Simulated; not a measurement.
# HfSiO4 (I4_1/amd): Bi in place of Hf, part 2 of 3

Aim: put Bi in place of Hf into a supercell of HfSiO4 (I4_1/amd) with 36 atoms, relax the atoms and find what it costs and how the neighbours respond, in several charge states.

DFT PBEsol, scalar-relativistic, plane waves, PAW. Earlier steps stand in the parts before.

**4. More of the same log: Bi_Hf, charge +0, atoms relaxed at the host's cell**

The log, continued:

```text
  k-point 1 ↑: bands = ["-50.4262", "-50.4044", "-50.4040", "-50.3344", "-50.3344", "-19.3034", "-19.3034", "-19.2636", "-19.2636", "-19.2282", "-19.1951", "-19.1947", "-19.1545", "-19.1545", "-19.1410", "-19.1398", "-19.0960", "-19.0960", "-19.0378", "-19.0378", "-11.6765", "-11.5091", "-11.3402", "-11.3402", "-11.2331", "-9.3858", "-9.1412", "-8.7790", "-8.7607", "-8.3773", "-8.3384", "-7.8240", "-7.8151", "-7.5419", "-7.5119", "-7.4518", "-7.3462", "-7.3462", "-7.3456", "-6.9795", "-6.9795", "-6.9095", "-6.9095", "-6.8289", "-6.8289", "-6.7900", "-6.7900", "-6.7662", "-6.7662", "-0.4446", "-0.3207", "-0.3138", "-0.3138", "-0.3092", "-0.2949", "-0.2932", "-0.2932", "-0.2921", "-0.2881", "-0.2865", "-0.2831", "-0.2831", "-0.2765", "-0.2754", "-0.2754", "-0.2722", "-0.2717", "-0.2710", "-0.2710", "-0.2678", "-0.2678", "-0.2179", "-0.2136", "-0.2129", "-0.2095", "-0.2095", "-0.2064", "-0.2064", "-0.2038", "-0.2038", "-0.2011", "-0.2011", "-0.1992", "-0.1988", "-0.0371", "2.4946", "2.7495", "2.7598", "2.8150", "3.1633", "3.2999", "4.0391", "4.2975", "4.5163", "4.5163", "4.5807", "4.8054", "4.8054", "4.8658", "4.8948", "4.8948", "5.1245", "5.2776", "5.8315", "5.9971", "6.0701", "6.1046", "6.1808", "6.2256", "6.2256", "6.4051", "6.4051", "6.5552", "6.5552", "6.6587", "6.6587", "6.8378", "6.8475", "7.0307", "7.0307", "7.1498", "7.1881", "7.2465", "7.2465", "7.4167", "7.4167", "7.5020", "7.5071", "7.5071", "7.7554", "7.9103", "7.9131", "8.0281", "8.0454", "8.2499", "8.2499", "8.3386", "8.3861", "8.5658", "8.5658", "8.6353", "8.6353", "8.7398", "8.8035", "8.8216", "8.8216", "8.9135", "8.9432", "8.9432", "9.0756", "9.3444", "9.3444", "9.4968", "9.4968", "9.6460", "9.7443", "10.1769", "15.6150", "15.8190", "16.0681", "16.0923", "16.1011", "16.1553", "16.1675", "16.1675", "16.3732", "16.5096", "16.5256", "16.5256", "16.5845", "16.9891", "17.0333", "17.0333", "17.3534", "17.4038", "17.4038", "17.4444", "17.6112", "17.6112", "17.7817", "17.9267", "18.1699", "18.1699", "18.1778", "18.2214", "18.5158", "18.6289", "19.1043", "19.1043", "19.4940", "19.4940", "19.5368", "19.7177"]
  k-point 2 ↑: bands = ["-50.4259", "-50.4044", "-50.4041", "-50.3344", "-50.3344", "-19.3027", "-19.2725", "-19.2640", "-19.2640", "-19.2281", "-19.2274", "-19.1584", "-19.1542", "-19.1460", "-19.1439", "-19.1363", "-19.0973", "-19.0964", "-19.0864", "-19.0379", "-11.6545", "-11.5035", "-11.3474", "-11.3402", "-11.2331", "-9.1731", "-9.1179", "-8.7100", "-8.5806", "-8.4508", "-8.3658", "-8.0516", "-7.7647", "-7.5952", "-7.4377", "-7.3862", "-7.3405", "-7.2457", "-7.1926", "-7.1519", "-7.0480", "-7.0457", "-7.0163", "-6.9665", "-6.9134", "-6.8686", "-6.8562", "-6.8062", "-6.7861", "-0.3277", "-0.3237", "-0.3134", "-0.3082", "-0.3038", "-0.3013", "-0.2969", "-0.2932", "-0.2928", "-0.2911", "-0.2856", "-0.2828", "-0.2779", "-0.2777", "-0.2740", "-0.2732", "-0.2722", "-0.2721", "-0.2704", "-0.2703", "-0.2680", "-0.2606", "-0.2256", "-0.2249", "-0.2167", "-0.2100", "-0.2078", "-0.2056", "-0.2052", "-0.2045", "-0.2042", "-0.2013", "-0.2011", "-0.1990", "-0.1985", "0.2403", "2.4254", "2.7199", "3.1115", "3.2341", "3.7530", "3.9223", "4.0647", "4.5032", "4.5083", "4.5679", "4.6240", "4.6394", "4.7260", "5.0467", "5.0613", "5.1511", "5.2268", "5.2829", "5.3698", "5.5264", "5.5629", "5.7330", "5.9280", "6.0456", "6.1000", "6.2130", "6.3666", "6.4415", "6.5401", "6.6001", "6.7514", "6.7698", "6.9207", "7.0355", "7.0415", "7.0840", "7.1367", "7.1993", "7.3305", "7.3306", "7.4015", "7.4313", "7.5399", "7.5850", "7.6466", "7.7961", "7.8181", "8.0158", "8.0342", "8.0952", "8.2206", "8.3515", "8.4420", "8.4695", "8.5296", "8.5304", "8.6783", "8.7048", "8.7927", "8.8411", "8.8812", "8.9362", "8.9770", "8.9972", "9.0165", "9.1062", "9.1335", "9.3580", "9.3965", "9.4990", "9.5766", "11.0182", "15.4834", "15.5087", "15.5649", "15.5858", "15.7211", "15.9672", "16.1253", "16.3704", "16.4022", "16.4687", "16.5923", "16.6197", "16.7774", "16.9686", "17.0143", "17.2578", "17.2588", "17.3740", "17.5058", "17.5113", "17.7744", "17.8436", "17.9605", "18.1466", "18.2075", "18.3876", "18.5614", "18.8177", "18.8432", "19.0290", "19.2438", "19.3238", "19.5060", "19.5349", "19.5689", "19.6241"]
  k-point 3 ↓: bands = ["-50.4257", "-50.4044", "-50.4044", "-50.3354", "-50.3354", "-19.2953", "-19.2747", "-19.2731", "-19.2309", "-19.2270", "-19.1954", "-19.1719", "-19.1700", "-19.1574", "-19.1560", "-19.1243", "-19.0979", "-19.0978", "-19.0784", "-19.0783", "-11.5734", "-11.4436", "-11.2901", "-11.2900", "-11.1721", "-8.9428", "-8.8340", "-8.6735", "-8.5329", "-8.4382", "-8.4376", "-7.8804", "-7.7423", "-7.6961", "-7.6139", "-7.3212", "-7.2297", "-7.2287", "-7.1649", "-7.1470", "-7.1030", "-7.0829", "-7.0524", "-7.0306", "-7.0174", "-7.0066", "-6.9680", "-6.9017", "-6.6207", "-0.3251", "-0.3250", "-0.3237", "-0.3089", "-0.3045", "-0.3033", "-0.3030", "-0.3008", "-0.2952", "-0.2943", "-0.2860", "-0.2838", "-0.2792", "-0.2779", "-0.2761", "-0.2751", "-0.2742", "-0.2715", "-0.2690", "-0.2687", "-0.2680", "-0.2338", "-0.2248", "-0.2231", "-0.2153", "-0.2145", "-0.2093", "-0.2088", "-0.2061", "-0.2030", "-0.2027", "-0.2011", "-0.2008", "-0.1989", "-0.1989", "0.8329", "2.8893", "2.8905", "3.6863", "3.7290", "3.7781", "3.8736", "4.2654", "4.4915", "4.5622", "4.8519", "4.8553", "4.8645", "4.8854", "5.0251", "5.0542", "5.0598", "5.1008", "5.1580", "5.1674", "5.3865", "5.4212", "5.5486", "5.5664", "5.8253", "5.9925", "6.0172", "6.0295", "6.3019", "6.4134", "6.6671", "6.7063", "6.8233", "6.8489", "6.9440", "7.0101", "7.0576", "7.1617", "7.1849", "7.2348", "7.2814", "7.4781", "7.5727", "7.6379", "7.6852", "7.7142", "7.8744", "7.8824", "8.0654", "8.1389", "8.1556", "8.2957", "8.3747", "8.4142", "8.4475", "8.5436", "8.5881", "8.6673", "8.7708", "8.7739", "8.7764", "8.7845", "8.8341", "8.9185", "8.9454", "8.9509", "9.0931", "9.1773", "9.2304", "9.2663", "9.2664", "9.2990", "11.8415", "15.0637", "15.1660", "15.1870", "15.2167", "15.3138", "16.0384", "16.3769", "16.4622", "16.4921", "16.5307", "16.6490", "16.6839", "16.7870", "16.8370", "17.0218", "17.0574", "17.1858", "17.8389", "17.8918", "17.9953", "17.9975", "18.1197", "18.2476", "18.4328", "18.5380", "18.7198", "18.8288", "18.8442", "18.8503", "19.2050", "19.2912", "19.4331", "19.5090", "19.6099", "19.6809", "19.7328"]
--- Relaxed structure (7 steps of the walk, 7 accepted, 0 SCFs on fresh bases) ---
  F+E_penalty+E_count = -107468.03513007 eV   max|allowed force component| = 2.469e-2 eV/Å
  atoms:
    - { symbol: Bi, position: [1.3141902833268267e-19, 4.9197437560494665e-20, 1.406694525273772e-19] }
    - { symbol: Hf, position: [0.3339642487929007, 0.3339642487929007, 0.6679284975858013] }
    - { symbol: Hf, position: [0.6660357512070991, 0.6660357512070991, 0.33207150241419836] }
    - { symbol: Hf, position: [0.08568525026622646, 0.5856852502662262, 0.17137050053245295] }
    - { symbol: Hf, position: [0.4143147497337736, 0.9143147497337736, 0.828629499467547] }
    - { symbol: Hf, position: [0.75, 0.24999999999999997, 0.4999999999999999] }
    - { symbol: Si, position: [0.5844050732959217, 0.08440507329592185, 0.1688101465918437] }
    - { symbol: Si, position: [0.915594926704078, 0.41559492670407816, 0.8311898534081563] }
    - { symbol: Si, position: [0.24999999999999997, 0.75, 0.4999999999999999] }
    - { symbol: Si, position: [0.16957422249824297, 0.16957422249824297, 0.3391484449964859] }
    - { symbol: Si, position: [0.4999999999999999, 0.4999999999999999, 1.4066945286019278e-19] }
    - { symbol: Si, position: [0.830425777501757, 0.830425777501757, 0.6608515550035139] }
    - { symbol: O, position: [0.4390072763465666, 0.254733637575299, 0.8780145526931332] }
    - { symbol: O, position: [0.7709969610939327, 0.5849572041431781, 0.5419939221878656] }
    - { symbol: O, position: [0.11215504465202371, 0.9212887622794669, 0.22431008930404742] }
    - { symbol: O, position: [0.6946206699169456, 0.02015173891242605, 0.040303477824852094] }
    - { symbol: O, position: [0.040769668335833564, 0.3560996762278174, 0.7121993524556348] }
    - { symbol: O, position: [0.37665777698164604, 0.6902782844949746, 0.38055656898994933] }
    - { symbol: O, position: [0.3456828079079064, 0.02015173891242605, 0.040303477824852094] }
    - { symbol: O, position: [0.6714296841198013, 0.35609967622781735, 0.7121993524556347] }
    - { symbol: O, position: [0.0038987920083033978, 0.6902782844949746, 0.38055656898994933] }
    - { symbol: O, position: [0.11215504465202365, 0.3030213270245804, 0.22431008930404733] }
    - { symbol: O, position: [0.43900727634656667, 0.6232809151178342, 0.8780145526931333] }
    - { symbol: O, position: [0.7709969610939327, 0.9570367180446874, 0.5419939221878656] }
    - { symbol: O, position: [0.37671908488216566, 0.5609927236534332, 0.12198544730686664] }
    - { symbol: O, position: [0.6969786729754193, 0.8878449553479761, 0.7756899106959525] }
    - { symbol: O, position: [0.042963281955312516, 0.22900303890606719, 0.4580060778121343] }
    - { symbol: O, position: [0.6439003237721825, 0.3285703158801987, 0.2878006475443651] }
    - { symbol: O, position: [0.9798482610875736, 0.6543171920920935, 0.9596965221751476] }
    - { symbol: O, position: [0.3097217155050253, 0.9961012079916962, 0.6194434310100505] }
    - { symbol: O, position: [0.6439003237721825, 0.9592303316641662, 0.2878006475443651] }
    - { symbol: O, position: [0.9798482610875738, 0.3053793300830542, 0.9596965221751478] }
    - { symbol: O, position: [0.30972171550502525, 0.6233422230183541, 0.6194434310100505] }
    - { symbol: O, position: [0.4150427958568219, 0.2290030389060672, 0.4580060778121343] }
    - { symbol: O, position: [0.7452663624247007, 0.5609927236534332, 0.12198544730686661] }
    - { symbol: O, position: [0.07871123772053318, 0.8878449553479761, 0.7756899106959525] }
--- Löwdin populations: 36 sites ---
  site symbol       q [e]    m [muB]
     0     Bi     13.2100     0.1338
     1     Hf     24.5325    -0.0004
     2     Hf     24.5325    -0.0004
     3     Hf     24.5490    -0.0035
     4     Hf     24.5490    -0.0035
     5     Hf     24.5292    -0.0001
     6     Si      2.3550    -0.0015
     7     Si      2.3550    -0.0015
     8     Si      2.3572    -0.0003
     9     Si      2.3621     0.0000
    10     Si      2.3636    -0.0001
    11     Si      2.3621     0.0000
    12      O      6.7007     0.0000
    13      O      6.6974     0.0003
    14      O      6.7318     0.0244
    15      O      6.7213     0.0658
    16      O      6.6978    -0.0001
    17      O      6.6959     0.0024
    18      O      6.7213     0.0658
    19      O      6.6978    -0.0001
    20      O      6.6959     0.0024
    21      O      6.7318     0.0244
    22      O      6.7007     0.0000
    23      O      6.6974     0.0003
    24      O      6.7007     0.0000
    25      O      6.7318     0.0244
    26      O      6.6974     0.0003
    27      O      6.6978    -0.0001
    28      O      6.7213     0.0658
    29      O      6.6959     0.0024
    30      O      6.6978    -0.0001
    31      O      6.7213     0.0658
    32      O      6.6959     0.0024
    33      O      6.6974     0.0003
    34      O      6.7007     0.0000
    35      O      6.7318     0.0244
  spilling = 0.006271 (of n_electrons = 313.000000)
```

Run time: 58 s. Hardware: 8 threads of Arm Neoverse V1, shared host; peak memory 2.4 GiB.

Relaxation path:

```csv
step,energy from step 1 (eV/cell),largest force component (eV/Å)
1,0.0000,2.1421
2,-0.5235,0.4933
3,-0.6101,0.4290
4,-0.6145,0.5458
5,-0.6256,0.2643
6,-0.6271,0.0247
7,-0.6271,0.0247
```

Step 1 is the start. Step 7 solves the same geometry again.

The largest move, 0.12 Å, is shared by several atoms, O15 among them.

Result: free energy -107468.035 eV, no gap on the mesh, cell moment 0.50 μB.

Density in a lattice plane of the grid's cell (edges 6.58 and 10.09 Å, at 0.000 of the third edge), which holds Bi and O.

Values in e/Å³, 12 rows by 8 columns:
```
1.50 0.24 0.21 0.81 1.45 0.27 0.18 0.76
0.32 0.85 0.29 6.57 2.84 0.36 0.82 0.19
0.41 0.39 0.15 0.52 0.16 0.38 0.42 0.16
0.08 0.07 1.22 2.82 0.15 0.06 0.20 0.28
0.05 0.15 3.64 1.63 0.06 0.15 3.22 1.31
0.03 0.07 0.18 0.07 0.03 0.32 2.36 0.33
0.05 0.06 0.06 0.06 0.04 0.15 0.21 0.06
0.08 0.41 0.27 0.05 0.15 3.00 1.28 0.06
0.41 3.30 0.43 0.04 0.43 3.13 0.44 0.04
0.32 0.55 0.09 0.14 0.32 0.33 0.20 0.07
1.50 0.75 0.55 3.41 0.64 1.32 2.70 0.31
8.25 1.62 1.88 3.32 0.32 3.32 1.88 1.62
```
Columns run along the first of these edges and rows up along the second, over one cell in 8 and 12 even steps from the bottom left corner. Atoms in the plane (fractional): Bi at (0.00, 0.00), O at (0.69, 0.04), O at (0.35, 0.04), O at (0.31, 0.62).

ELF in the same plane.

Values, 12 rows by 8 columns:
```
0.41 0.13 0.13 0.22 0.39 0.17 0.08 0.36
0.40 0.80 0.12 0.80 0.60 0.45 0.79 0.15
0.66 0.67 0.06 0.15 0.06 0.67 0.65 0.15
0.06 0.05 0.81 0.82 0.26 0.04 0.24 0.41
0.06 0.39 0.75 0.80 0.09 0.37 0.77 0.81
0.01 0.06 0.32 0.07 0.01 0.60 0.81 0.60
0.06 0.04 0.04 0.06 0.03 0.09 0.11 0.03
0.06 0.57 0.37 0.03 0.30 0.81 0.82 0.05
0.66 0.79 0.65 0.02 0.64 0.80 0.64 0.02
0.40 0.52 0.07 0.21 0.22 0.22 0.27 0.04
0.41 0.38 0.55 0.77 0.51 0.78 0.79 0.22
0.53 0.39 0.79 0.79 0.15 0.79 0.79 0.39
```
Columns run along the first of these edges and rows up along the second, over one cell in 8 and 12 even steps from the bottom left corner. Atoms in the plane (fractional): Bi at (0.00, 0.00), O at (0.69, 0.04), O at (0.35, 0.04), O at (0.31, 0.62).

Both are smooth fields of the valence electrons: close to the nuclei they are not physical.

Spin density (up less down) in a lattice plane of the grid's cell (edges 6.58 and 10.09 Å, at 0.000 of the third edge), which holds Bi and O.

Ten even steps from '0' (-0.02 e/Å³) to '9' (0.15 e/Å³):
```
1221111111111131
2111111111111122
1111111111111111
1111111111111111
1111111111111111
1111111111111111
1111111111111111
1111111111111111
1111111111111111
1111111111111111
1111111111111111
1111111111111111
1111111111111111
1111111111111111
1111111111111111
1111111111111111
1111111111111111
2221121111112111
1121395412559212
0121323212323121
```
Columns run along the first of these edges and rows up along the second, over one cell in 16 and 20 even steps from the bottom left corner. Atoms in the plane (fractional): Bi at (0.00, 0.00), O at (0.69, 0.04), O at (0.35, 0.04), O at (0.31, 0.62).

The highest ELF values outside the cores: 0.86 in the shell around O, 0.6 Å from O; 0.85 beside O, off the lines to its neighbours, 0.6 Å from O; 0.85 on the O–Si line, 0.7 Å from O.

**5. Charge -1, atoms relaxed**

input.yaml reads:

```yaml
crystal:
  lattice:
    - [6.5820234007, 0.0, 0.0]
    - [0.0, 6.5820234007, 0.0]
    - [-3.2910117004, -3.2910117004, 8.9492008858]
  atoms:
    - { symbol: Bi, position: [0.0, 0.0, 0.0] }
    - { symbol: Hf, position: [0.3339642488, 0.3339642488, 0.6679284976] }
    - { symbol: Hf, position: [0.6660357512, 0.6660357512, 0.3320715024] }
    - { symbol: Hf, position: [0.0856852503, 0.5856852503, 0.1713705005] }
    - { symbol: Hf, position: [0.4143147497, 0.9143147497, 0.8286294995] }
    - { symbol: Hf, position: [0.75, 0.25, 0.5] }
    - { symbol: Si, position: [0.5844050733, 0.0844050733, 0.1688101466] }
    - { symbol: Si, position: [0.9155949267, 0.4155949267, 0.8311898534] }
    - { symbol: Si, position: [0.25, 0.75, 0.5] }
    - { symbol: Si, position: [0.1695742225, 0.1695742225, 0.339148445] }
    - { symbol: Si, position: [0.5, 0.5, 0.0] }
    - { symbol: Si, position: [0.8304257775, 0.8304257775, 0.660851555] }
    - { symbol: O, position: [0.4390072763, 0.2547336376, 0.8780145527] }
    - { symbol: O, position: [0.7709969611, 0.5849572041, 0.5419939222] }
    - { symbol: O, position: [0.1121550447, 0.9212887623, 0.2243100893] }
    - { symbol: O, position: [0.6946206699, 0.0201517389, 0.0403034778] }
    - { symbol: O, position: [0.0407696683, 0.3560996762, 0.7121993525] }
    - { symbol: O, position: [0.376657777, 0.6902782845, 0.380556569] }
    - { symbol: O, position: [0.3456828079, 0.0201517389, 0.0403034778] }
    - { symbol: O, position: [0.6714296841, 0.3560996762, 0.7121993525] }
    - { symbol: O, position: [0.003898792, 0.6902782845, 0.380556569] }
    - { symbol: O, position: [0.1121550447, 0.303021327, 0.2243100893] }
    - { symbol: O, position: [0.4390072763, 0.6232809151, 0.8780145527] }
    - { symbol: O, position: [0.7709969611, 0.957036718, 0.5419939222] }
    - { symbol: O, position: [0.3767190849, 0.5609927237, 0.1219854473] }
    - { symbol: O, position: [0.696978673, 0.8878449553, 0.7756899107] }
    - { symbol: O, position: [0.042963282, 0.2290030389, 0.4580060778] }
    - { symbol: O, position: [0.6439003238, 0.3285703159, 0.2878006475] }
    - { symbol: O, position: [0.9798482611, 0.6543171921, 0.9596965222] }
    - { symbol: O, position: [0.3097217155, 0.996101208, 0.619443431] }
    - { symbol: O, position: [0.6439003238, 0.9592303317, 0.2878006475] }
    - { symbol: O, position: [0.9798482611, 0.3053793301, 0.9596965222] }
    - { symbol: O, position: [0.3097217155, 0.623342223, 0.619443431] }
    - { symbol: O, position: [0.4150427959, 0.2290030389, 0.4580060778] }
    - { symbol: O, position: [0.7452663624, 0.5609927237, 0.1219854473] }
    - { symbol: O, position: [0.0787112377, 0.8878449553, 0.7756899107] }
  host:
    lattice:
      - [-3.2910117004, 3.2910117004, 2.9830669619]
      - [3.2910117004, -3.2910117004, 2.9830669619]
      - [3.2910117004, 3.2910117004, -2.9830669619]
    atoms:
      - { symbol: Hf, position: [0.0, 0.0, 0.0] }
      - { symbol: Hf, position: [0.75, 0.25, 0.5] }
      - { symbol: Si, position: [0.25, 0.75, 0.5] }
      - { symbol: Si, position: [0.5, 0.5, 0.0] }
      - { symbol: O, position: [0.1333334022, 0.3181250507, 0.8152083516] }
      - { symbol: O, position: [0.0681250507, 0.7529166991, 0.6847916484] }
      - { symbol: O, position: [0.0681250507, 0.3833334022, 0.3152083516] }
      - { symbol: O, position: [0.5029166991, 0.3181250507, 0.1847916484] }
      - { symbol: O, position: [0.6818749493, 0.4970833009, 0.8152083516] }
      - { symbol: O, position: [0.6166665978, 0.9318749493, 0.6847916484] }
      - { symbol: O, position: [0.2470833009, 0.9318749493, 0.3152083516] }
      - { symbol: O, position: [0.6818749493, 0.8666665978, 0.1847916484] }
total_charge: -1
basis:
  ecutwfc: 420
  xc_grid: 2
kpoints:
  mp_grid: { grid: [2, 2, 2], shift: [0.0, 0.0, 0.0] }
hamiltonian:
  xc: pbesol
scf:
  occupations: { method: gaussian, width: 0.02 }
output:
  forces: true
  stress: false
  eigenvalues: true
  charged_corrections:
    defect_position: [0.0, 0.0, 0.0]
    epsilon: [[12.0171, 0.0, 0.0], [0.0, 12.0171, 0.0], [0.0, 0.0, 11.9651]]
  write_density: true
  write_potential: true
  elf: true
  volumetric_format: npy
relax:
  adjacent_minimum: "off"
  f_tol: 0.03
  max_steps: 40
```

Started as:

```
$ dft run input.yaml --threads 8 --pin off --max-ram 16384MiB --backend cpu --events-out ev --progress --plain --runs-dir out
```

The log of the run, shortened:

```text
Warning: RAYON_NUM_THREADS=8 ignored (pool sized by the plan → 8); use --threads N
[...]
[... 5 set-up lines as earlier in the session ...]
[...]
Fermi energy:    13.565244 eV
[...]
--- Forces (eV/Å), atoms counted from 1 ---
  atom   1  Bi    -0.00000000    -0.00000000     0.00000000
  atom   2  Hf     0.00000000     0.00000000    -0.00183907
  atom   3  Hf    -0.00000000    -0.00000000     0.00183907
  atom   4  Hf    -0.00000000    -0.00000000     0.00501563
  atom   5  Hf     0.00000000     0.00000000    -0.00501563
  atom   6  Hf     0.00000000     0.00000000    -0.00000000
  atom   7  Si    -0.00000000    -0.00000000     0.00384322
  atom   8  Si     0.00000000     0.00000000    -0.00384322
[...]
```

(Continued in part 3 of 3.)
